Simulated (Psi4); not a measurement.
# C2H5Br (bromoethane) at wB97X/6-31G(d) (spherical functions)

Aim: the vertical singlet–triplet gap of C2H5Br (bromoethane) at wB97X/6-31G* (spherical functions), from 2 runs. 

The calculation is run with Psi4 1.11.

1 further run of the same task is left out (set aside as unsound or not needed).

**Experimental background.**

From NIST CCCBDB, for the gas: dipole moment 2.03 D.

How close the calculation comes is told below.

**1. Starting point**

The species is C2H5Br (8 atoms), meant as a singlet with charge 0. SMILES: `CCBr`. Geometry: relaxed at PBE0-D4/def2-TZVP.

Bond lengths: C1–C2 1.506 Å, C2–Br3 1.950 Å, C1–H4 1.095 Å, C1–H5 1.091 Å, C1–H6 1.091 Å, C2–H7 1.088 Å, C2–H8 1.088 Å. Some angles: C1–C2–Br3 111.6°, C1–C2–H7 112.5°, C1–C2–H8 112.5°, Br3–C2–H7 105.3°, Br3–C2–H8 105.3°, C2–C1–H4 109.4°, C2–C1–H5 111.3°, C2–C1–H6 111.3°, H7–C2–H8 109.2°, H4–C1–H5 108.3°.

**2. Energy and forces at wB97X/6-31G(d) (spherical functions)**

File calc.dat:

```
memory 1600 MB

molecule {
  C
  C 1 R2
  Br 2 R3 1 A3
  H 1 R4 2 A4 3 D4
  H 1 R5 4 A5 2 D5
  H 1 R6 5 A6 4 D6
  H 2 R7 1 A7 5 D7
  H 2 R8 7 A8 1 D8

  R2 = 1.505599
  R3 = 1.950126
  A3 = 111.57076
  R4 = 1.094599
  A4 = 109.36859
  D4 = 179.99616
  R5 = 1.090816
  A5 = 108.26178
  D5 = 121.38375
  R6 = 1.090824
  A6 = 108.33127
  D6 = -117.19082
  R7 = 1.088071
  A7 = 112.48287
  D7 = -57.6582
  R8 = 1.088063
  A8 = 109.17767
  D8 = 125.60797
  symmetry c1
  no_reorient
  no_com
}

set globals {
  basis                6-31G*
  puream               true
  e_convergence        1e-09
  d_convergence        1e-08
  scf_type             pk
  dft_radial_points    99
  dft_spherical_points 590
}

gradient("wb97x")
```

Started as:

```
$ psi4 calc.dat calc.out -n 1
```

calc.out, cut to the lines that bear on the results:

```text
[...]
  Running in c1 symmetry.
[...]
  Nuclear repulsion =  164.590843058370780
[...]
  Multiplicity = 1
[...]
  Nalpha       = 26
  Nbeta        = 26
[...]
    Number of basis functions: 70
[...]
   @RKS iter   1: -2652.78004352547987   -1.67760e+00   1.99824e-02 ADIIS/DIIS
[...]
   @RKS iter  11: -2653.07925915218448   -1.04592e-11   8.89302e-09 DIIS
[...]
    Orbital Energies [Eh]
    ---------------------
    Doubly Occupied:
       1A   -482.576701     2A    -62.501224     3A    -56.321433
       4A    -56.317657     5A    -56.317641     6A    -10.322325
       7A    -10.268815     8A     -8.786974     9A     -6.620327
      10A     -6.607094    11A     -6.607008    12A     -2.723987
      13A     -2.720467    14A     -2.720395    15A     -2.710044
      16A     -2.710044    17A     -0.953449    18A     -0.856906
      19A     -0.741508    20A     -0.589231    21A     -0.555275
      22A     -0.512492    23A     -0.479481    24A     -0.450458
      25A     -0.373261    26A     -0.372162
[...]
  @RKS Final Energy: -2653.07925915218448
   => Energetics <=
    Nuclear Repulsion Energy =            164.5908430583707798
    One-Electron Energy =               -4014.9168284103998303
    Two-Electron Energy =                1278.2063077906095714
    DFT Exchange-Correlation Energy =     -80.9595815907652536
    Empirical Dispersion Energy =           0.0000000000000000
    VV10 Nonlocal Energy =                  0.0000000000000000
    Total Energy =                      -2653.0792591521844770
[...]
 Multipole Moments:
 ------------------------------------------------------------------------------------
     Multipole            Electronic (a.u.)      Nuclear  (a.u.)        Total (a.u.)
 ------------------------------------------------------------------------------------
 L = 1.  Multiply by 2.5417464519 to convert [e a0] to [Debye]
 Dipole X            :          0.0000530           -0.0000698           -0.0000168
 Dipole Y            :        -10.4899026           11.2749704            0.7850678
 Dipole Z            :          9.0245463           -9.4125283           -0.3879820
 Magnitude           :                                                    0.8757062
[...]
  -Total Gradient:
     Atom            X                  Y                   Z
    ------   -----------------  -----------------  -----------------
       1       -0.000013213358    -0.001277086879     0.003933246806
       2        0.000017565549     0.002842463560    -0.005439510406
       3       -0.000001937555     0.001306652393    -0.000202866653
       4       -0.000000640208    -0.001292552104     0.000604236807
       5        0.001601531007     0.000979843227     0.000726295741
       6       -0.001596725700     0.000976676732     0.000729655491
       7        0.001217156319    -0.001750812764    -0.000191031510
       8       -0.001223748136    -0.001751392078    -0.000185912491
[...]
```

Wall time 22 s (1 thread of Intel Xeon Platinum 8488C (Sapphire Rapids), shared host); peak memory 1 GiB.

**3. The triplet**

File c2h5br.xyz:

```xyz
8
C2H5Br
C     -0.429100     0.590100    -0.328800
C      0.243000    -0.639200     0.222500
Br     1.994500    -0.223400     0.972400
H     -1.406200     0.316400    -0.739300
H      0.162900     1.040400    -1.126700
H     -0.582800     1.339300     0.449000
H      0.428800    -1.390300    -0.542500
H     -0.318900    -1.090600     1.037600
```

File c2h5br.py:

```python
import psi4

psi4.set_memory(1600000000)
psi4.set_num_threads(1)
psi4.core.set_output_file('c2h5br.out', False)

with open('c2h5br.xyz') as f:
    atoms = ''.join(f.readlines()[2:])
geom = psi4.geometry('0 3\n' + atoms + 'symmetry c1\nno_reorient\nno_com')

psi4.set_options({
    'basis': '6-31G*',
    'reference': 'uks',
    'puream': True,
    'e_convergence': 1e-09,
    'd_convergence': 1e-08,
    'scf_type': 'pk',
    'dft_radial_points': 99,
    'dft_spherical_points': 590,
    'maxiter': 200,
})

e, wfn = psi4.gradient('wb97x', return_wfn=True)
psi4.oeprop(wfn, 'QUADRUPOLE', 'MAYER_INDICES', 'DIPOLE', title='WB97X')
print('gradient / Eh bohr^-1')
print(e.np.round(6))
print(f'energy = {wfn.energy():.10f} Eh')
for k, v in sorted(psi4.core.scalar_variables().items()):
    print(f'{k:45s} {v:18.10f}')
```

Started as:

```
$ python c2h5br.py
```

c2h5br.out, cut to the lines that bear on the results:

```text
[...]
  Running in c1 symmetry.
[...]
  Nuclear repulsion =  164.590838582925386
[...]
  Multiplicity = 3
[...]
  Nalpha       = 27
  Nbeta        = 25
[...]
    Number of basis functions: 70
[...]
   @UKS iter   1: -2652.53661678834897   -1.43417e+00   2.00011e-02 DIIS/ADIIS
[...]
   @UKS iter  14: -2652.86063721678784   -9.09495e-12   8.13626e-09 DIIS
[...]
   @S^2 Observed:                2.005119980E+00
[...]
    Orbital Energies [Eh]
    ---------------------
    Alpha Occupied:
       1A   -482.633308     2A    -62.555961     3A    -56.378406
       4A    -56.373380     5A    -56.371333     6A    -10.247171
       7A    -10.238685     8A     -8.842959     9A     -6.679015
      10A     -6.665124    11A     -6.658716    12A     -2.781938
      13A     -2.779407    14A     -2.774654    15A     -2.764471
      16A     -2.764357    17A     -0.977068    18A     -0.866243
      19A     -0.733068    20A     -0.574851    21A     -0.554527
      22A     -0.498863    23A     -0.481777    24A     -0.462461
      25A     -0.438585    26A     -0.412760    27A     -0.159388
    Alpha Virtual:
[...]
  @UKS Final Energy: -2652.86063721678784
   => Energetics <=
    Nuclear Repulsion Energy =            164.5908385829253859
    One-Electron Energy =               -4013.4792054585586811
    Two-Electron Energy =                1277.0094755639133837
    DFT Exchange-Correlation Energy =     -80.9817459050675694
    Empirical Dispersion Energy =           0.0000000000000000
    VV10 Nonlocal Energy =                  0.0000000000000000
    Total Energy =                      -2652.8606372167878362
[...]
  -Total Gradient:
     Atom            X                  Y                   Z
    ------   -----------------  -----------------  -----------------
       1        0.008036718412     0.008130305976     0.002247586727
       2        0.103879527924     0.011757331808     0.046931991525
       3       -0.116700070228    -0.025346949269    -0.050410979832
       4        0.003035006902    -0.005989332164     0.002571749088
       5       -0.002079545739    -0.002485839777     0.002975487881
       6        0.000542882070    -0.003535307477    -0.002554455634
       7       -0.000499198527     0.009602131251     0.003642872661
       8        0.003789371916     0.007881849523    -0.005404742352
[...]
```

Standard output:

```text
gradient / Eh bohr^-1
[[ 0.008037  0.00813   0.002248]
 [ 0.10388   0.011757  0.046932]
 [-0.1167   -0.025347 -0.050411]
 [ 0.003035 -0.005989  0.002572]
 [-0.00208  -0.002486  0.002975]
 [ 0.000543 -0.003535 -0.002554]
 [-0.000499  0.009602  0.003643]
 [ 0.003789  0.007882 -0.005405]]
energy = -2652.8606372168 Eh
CURRENT ENERGY                                  -2652.8606372168
CURRENT REFERENCE ENERGY                        -2652.8606372168
DD SOLVATION ENERGY                                 0.0000000000
DFT FUNCTIONAL TOTAL ENERGY                     -2652.8606372168
DFT TOTAL ENERGY                                -2652.8606372168
DFT VV10 ENERGY                                     0.0000000000
DFT XC ENERGY                                     -80.9817459051
GRID ELECTRONS ALPHA                               26.9999986324
GRID ELECTRONS BETA                                24.9999988128
GRID ELECTRONS TOTAL                               51.9999974452
NUCLEAR REPULSION ENERGY                          164.5908385829
ONE-ELECTRON ENERGY                             -4013.4792054586
PCM POLARIZATION ENERGY                             0.0000000000
PE ENERGY                                           0.0000000000
SCF ITERATION ENERGY                            -2652.8606372168
SCF ITERATIONS                                     14.0000000000
SCF TOTAL ENERGY                                -2652.8606372168
TWO-ELECTRON ENERGY                              1277.0094755639
XC GRID RADIAL POINTS                              99.0000000000
XC GRID SPHERICAL POINTS                          590.0000000000
XC GRID TOTAL POINTS                           439425.0000000000
```

It took 32 s on 1 thread of Intel Xeon Platinum 8488C (Sapphire Rapids), shared host; peak memory 1 GiB.

**4. Outcome**

Level: wB97X/6-31G* (spherical functions).

| quantity | value |
| --- | --- |
| singlet: total energy | -2653.07926 Eh |
| singlet: dipole moment | 2.23 D |
| singlet: HOMO energy | -10.13 eV |
| singlet: LUMO energy | 2.63 eV |
| singlet: HOMO–LUMO gap | 12.75 eV |
| singlet: largest force on an atom | 0.316 eV/Å |
| triplet: total energy | -2652.86064 Eh |
| triplet: dipole moment | 0.69 D |
| triplet: HOMO energy (highest over α and β) | -4.34 eV |
| triplet: LUMO energy (lowest over α and β) | -3.64 eV |
| triplet: ⟨S²⟩ | 2.005 |
| triplet: largest force on an atom | 6.666 eV/Å |
| vertical energy of the triplet above the singlet | 5.949 eV |

In words: At this shape the triplet lies 5.95 eV (137 kcal/mol) above the singlet. The largest force (singlet) is 0.32 eV/Å: the shape isn't a stationary point for this species at this level. At wB97X/6-31G*: Experiment gives 2.03 D for the dipole moment (NIST CCCBDB), so the computed value is 0.20 D (10 %) too high.
